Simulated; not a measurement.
**BGeHO (singlet): one geometry, many settings**

Aim: run BGeHO (singlet) at one geometry under a spread of methods and options, and see what each costs and gives.

Program: an electronic-structure code, Gaussian basis. Level of theory: the settings change from run to run. These are calculated values, not measurements.

18 further runs of the same task are left out: 7 that didn't finish, 11 set aside as unsound or not needed.

**1. The geometry**

The geometry is a PBE0/def2-TZVP stationary point (not a proven minimum) of the parent state, kept for this charge and spin. No spin-orbit coupling is included. The filled d shell of Ge may be among the frozen orbitals whatever the setting's name suggests; the logs give the count.

4 atoms, charge 0, spin multiplicity 1.

Atoms are counted from 1 here; the program's logs count them from 0.

Bond lengths: B1–Ge2 1.881 Å, B1–H4 1.179 Å, Ge2–O3 1.621 Å. Angles: Ge2–B1–H4 147.6°, B1–Ge2–O3 164.6°.

**2. HF/def2-mTZVP**

in.yaml

```yaml
crystal:
  periodic: [false, false, false]
  atoms:
    - {symbol: B, position_ang: [0.000000, -0.238269, 1.884941]}
    - {symbol: Ge, position_ang: [0.000000, 0.058641, 0.027161]}
    - {symbol: O, position_ang: [0.000000, -0.119633, -1.583969]}
    - {symbol: H, position_ang: [0.000000, 0.228485, 2.967944]}
basis:
  gaussian: {orbitals: def2-mTZVP}
magnetization: {spin_polarized: false}
hamiltonian: {xc: hf}
output: {orbitals: {seedname: orbitals}}
```

Command:

```
> dft run in.yaml --threads 1 --pin off --events-out ev --progress --plain --max-ram 2393MiB
```

What it wrote:

```text
Functional definition: HF
  name "HF"
  cite "Fock, Z. Phys. 61, 126 (1930) doi:10.1007/BF01340294"
  parent pbe
  exchange = exact_x
  correlation = 0
758 factors; integrals over basis functions are off by at most 1.0e-3 eV
mean field evaluation 1: about -59188.7923 eV, gradient 4.9e1 eV
mean field evaluation 2: about -59188.8064 eV, gradient 4.9e1 eV
mean field evaluation 4: about -59194.1873 eV, gradient 4.5e0 eV
mean field evaluation 8: about -59194.3201 eV, gradient 5.2e-1 eV
mean field evaluation 16: about -59166.5771 eV, gradient 6.3e1 eV
mean field evaluation 32: about -59193.4640 eV, gradient 5.7e0 eV
mean field evaluation 64: about -59178.1846 eV, gradient 5.8e1 eV
mean field evaluation 96: about -59193.7439 eV, gradient 7.7e-1 eV
mean field -59194.32525760 eV, -2175.3513298621 hartree, gradient 6.9e-6 eV, S^2 0.000000; 3 other end points of the search recorded, 0 dependent functions left out
reference -59194.32525760 eV, -2175.3513298621 hartree; 23, 23 occupied and 59, 59 virtual orbitals, 758 factors
Total energy: -59194.32525760 eV, -2175.3513298621 hartree
```

Wall time 3 s (1 thread of Arm Neoverse V1, shared host).

**3. CASCI(4,8)/STO-3G**

in.yaml, as its differences from that of step 2:

```diff
@@ -8,5 +8,5 @@
 basis:
-  gaussian: {orbitals: def2-mTZVP}
-magnetization: {spin_polarized: false}
-hamiltonian: {xc: hf}
-output: {orbitals: {seedname: orbitals}}
+  gaussian: {orbitals: STO-3G, fitting: {mean_field: def2-universal-jkfit}}
+correlation: {active_space: {window: {electrons: 4, orbitals: 8}, fixed_orbitals: true}}
+accuracy: high
+scf: {lower_state_search: off}
```

Launched as before.

What it wrote:

```text
Functional definition: HF
  name "HF"
  cite "Fock, Z. Phys. 61, 126 (1930) doi:10.1007/BF01340294"
  parent pbe
  exchange = exact_x
  correlation = 0
these checks for a lower state are left out or cut short: stability, starts, cluster_reference, orbital_swaps, neighbouring_geometries, increment
436 factors; integrals over basis functions are off by at most 1.6e-2 eV
mean field evaluation 1: about -58506.1570 eV, gradient 3.7e1 eV
mean field evaluation 2: about -58486.0452 eV, gradient 1.0e2 eV
mean field evaluation 4: about -58512.9939 eV, gradient 1.8e0 eV
mean field evaluation 8: about -58513.0612 eV, gradient 1.9e-3 eV
mean field -58513.06124979 eV, -2150.3153393523 hartree, gradient 6.7e-8 eV, S^2 0.000000; 0 other end points of the search recorded, 0 dependent functions left out
reference -58513.06124979 eV, -2150.3153393523 hartree; 23, 23 occupied and 6, 6 virtual orbitals, 436 factors
state -58516.00957280 eV, -2150.4236882245 hartree
Total energy: -58516.00957280 eV, -2150.4236882245 hartree
Checks for a lower state left out: stability, starts, cluster_reference, orbital_swaps, neighbouring_geometries, increment
```

Run time: 0.15 s. Hardware: 1 thread of Arm Neoverse V1, shared host.

From the report: 394 determinants; active occupations 1.83, 1.76, 0.23, 0.16, 0.01, 0.00, 0.00, 0.00.

**4. MP2 on RHF/cc-pVDZ**

in.yaml

```yaml
crystal:
  periodic: [false, false, false]
  atoms:
    - {symbol: B, position_ang: [0.000000, -0.238269, 1.884941]}
    - {symbol: Ge, position_ang: [0.000000, 0.058641, 0.027161]}
    - {symbol: O, position_ang: [0.000000, -0.119633, -1.583969]}
    - {symbol: H, position_ang: [0.000000, 0.228485, 2.967944]}
basis:
  gaussian: {orbitals: cc-pVDZ}
magnetization: {spin_polarized: false}
correlation: {method: mp2, electrons: all}
```

Launched as before.

What it wrote (excerpt; [...] marks lines left out):

```text
Functional definition: HF
  name "HF"
  cite "Fock, Z. Phys. 61, 126 (1930) doi:10.1007/BF01340294"
  parent pbe
[...]
635 factors; integrals over basis functions are off by at most 1.3e-3 eV
[...]
mean field -59192.68370739 eV, -2175.2910040044 hartree, gradient 1.4e-6 eV, S^2 0.000000; 9 other end points of the search recorded, 0 dependent functions left out; unrestricted orbitals would lower it
reference -59192.68370739 eV, -2175.2910040044 hartree; 23, 23 occupied and 37, 37 virtual orbitals, 635 factors
second order -10.61230232 eV of doubles, -0.00000000 eV of singles
Total energy: -59203.29600970 eV, -2175.6809989213 hartree
```

Wall time 3.3 s (1 thread of Arm Neoverse V1, shared host).

**5. BCCD(T) on RHF/def2-SVP**

in.yaml, as its differences from that of step 4:

```diff
@@ -8,4 +8,6 @@
 basis:
-  gaussian: {orbitals: cc-pVDZ}
+  gaussian: {orbitals: def2-SVP}
 magnetization: {spin_polarized: false}
-correlation: {method: mp2, electrons: all}
+correlation: {method: bccd_t, electrons: valence}
+scf: {omitted_lower_state_checks: [cluster_reference]}
+output: {forces: true}
```

Launched as before.

What it wrote (excerpt; [...] marks lines left out):

```text
Functional definition: HF
  name "HF"
  cite "Fock, Z. Phys. 61, 126 (1930) doi:10.1007/BF01340294"
  parent pbe
[...]
639 factors; integrals over basis functions are off by at most 1.0e-3 eV
[...]
mean field -59183.97356464 eV, -2174.9709121623 hartree, gradient 9.4e-7 eV, S^2 0.000000; 8 other end points of the search recorded, 0 dependent functions left out; unrestricted orbitals would lower it
11 core orbitals not correlated: weight in the atoms' cores, before any rotation towards them, 1.000 or more for the frozen orbitals, at most 0.000 for the correlated occupied ones
reference -59183.97356464 eV, -2174.9709121623 hartree; 12, 12 occupied and 42, 42 virtual orbitals, 639 factors
second order -13.36378864 eV of doubles, -0.00000000 eV of singles
cycle   1  -12.48650947 eV  change    8.8e-1 eV  update   1.9e-1
[...]
cycle  21  -13.40051764 eV  change    3.6e-7 eV  update   3.0e-7
perturbative correction -0.74543041 eV, -0.0273940623 hartree
[...]
Total energy: -59198.11951269 eV, -2175.4907661646 hartree
Atom 0 at     0.000000    -0.238269     1.884941 Å, force    -0.000000    -1.195632     0.665371 eV/Å
Atom 1 at     0.000000     0.058641     0.027161 Å, force     0.000000     1.319312     0.360179 eV/Å
Atom 2 at     0.000000    -0.119633    -1.583969 Å, force     0.000000    -0.578866    -1.211515 eV/Å
Atom 3 at     0.000000     0.228485     2.967944 Å, force    -0.000000     0.455186     0.185966 eV/Å
Dipole moment:    -0.000000     0.145296     0.504833 e Å
Checks for a lower state left out: cluster_reference
```

Run time: 16 s. Hardware: 1 thread of Arm Neoverse V1, shared host; peak memory 0.25 GiB.

From the report: correlation -14.1459 eV; largest double amplitude 0.10.

**6. CCSD(T) on UHF/def2-SVP**

in.yaml, as its differences from that of step 5:

```diff
@@ -9,5 +9,5 @@
   gaussian: {orbitals: def2-SVP}
-magnetization: {spin_polarized: false}
-correlation: {method: bccd_t, electrons: valence}
-scf: {omitted_lower_state_checks: [cluster_reference]}
-output: {forces: true}
+magnetization: {spin_polarized: true, initial_magnetization: 0}
+hamiltonian: {pseudopotentials: {relativity: none}}
+correlation: {method: ccsd_t, electrons: outside_noble_gas}
+scf: {lower_state_search: light}
```

Launched as before.

What it wrote (excerpt; [...] marks lines left out):

```text
Functional definition: HF
  name "HF"
  cite "Fock, Z. Phys. 61, 126 (1930) doi:10.1007/BF01340294"
  parent pbe
[...]
639 factors; integrals over basis functions are off by at most 1.0e-3 eV
[...]
mean field -59184.73258893 eV, -2174.9988057907 hartree, gradient 2.3e-6 eV, S^2 1.005412; 28 other end points of the search recorded, 0 dependent functions left out
determinant -59184.73258893 eV, -2174.9988057907 hartree, with singles and doubles -59194.45502355 eV, -2175.3560986727 hartree
determinant -59184.69965412 eV, -2174.9975954586 hartree, with singles and doubles -59194.41841224 eV, -2175.3547532320 hartree
determinant -59184.07792469 eV, -2174.9747473235 hartree, with singles and doubles -59193.97221289 eV, -2175.3383557084 hartree
determinant -59183.51781051 eV, -2174.9541635070 hartree, with singles and doubles -59193.36765680 eV, -2175.3161386819 hartree
[...]
determinant -59184.07792469 eV, -2174.9747473235 hartree, with singles and doubles -59194.06140567 eV, -2175.3416334826 hartree
determinant -59183.97356464 eV, -2174.9709121623 hartree, with singles and doubles -59194.11471259 eV, -2175.3435924755 hartree
determinant -59183.37106215 eV, -2174.9487706045 hartree, with singles and doubles -59193.50130885 eV, -2175.3210503039 hartree
16 core orbitals not correlated: weight in the atoms' cores, before any rotation towards them, 0.990 or more for the frozen orbitals, at most 0.011 for the correlated occupied ones
reference -59184.73258893 eV, -2174.9988057907 hartree; 7, 7 occupied and 42, 42 virtual orbitals, 639 factors
second order -9.27680896 eV of doubles, -0.00000000 eV of singles
cycle   1  -9.74069143 eV  change   -9.9e-6 eV  update   6.2e-6
perturbative correction -0.49316328 eV, -0.0181234164 hartree
WARN: the results are in doubt because among natural orbitals full CI differs from the method by +0.576 eV
Total energy: -59194.96644364 eV, -2175.3748930146 hartree
In doubt: among natural orbitals full CI differs from the method by +0.576 eV
```

It took 79 s on 1 thread of Arm Neoverse V1, shared host.

From the report: ⟨S²⟩ of the determinant 1.005 (pure singlet: 0.00); correlation -10.2339 eV; T1 0.036; largest double amplitude 0.12. The determinant is far from a pure spin state, so its energy mixes those of several spin states (harmless only where they are near-degenerate, as at dissociation). The program marks this result as in doubt; its last lines say why.

**7. The runs in one table**

 † marks a result that the program doubts.

```csv
level,correlated,functions,energy (eV),time
HF/def2-mTZVP,,82,-59194.3253,3 s
"CASCI(4,8)/STO-3G",,29,-58516.0096,0.15 s
MP2 on RHF/cc-pVDZ,all,60,-59203.2960,3.3 s
BCCD(T) on RHF/def2-SVP,valence,65,-59198.1195,16 s
CCSD(T) on UHF/def2-SVP †,outside noble gas,65,-59194.9664,79 s
```

**8. What came out**

| quantity | value |
| --- | --- |
| runs | 5 |
| quickest | CASCI(4,8)/STO-3G, 0.15 s |
| slowest | CCSD(T) on UHF/def2-SVP †, 79 s |

In words: Total energies in different bases, with other cores or another treatment of relativity can't be set against each other. CCSD(T) on UHF/def2-SVP † took 524 times as long as CASCI(4,8)/STO-3G; the jobs differ in more than the method.
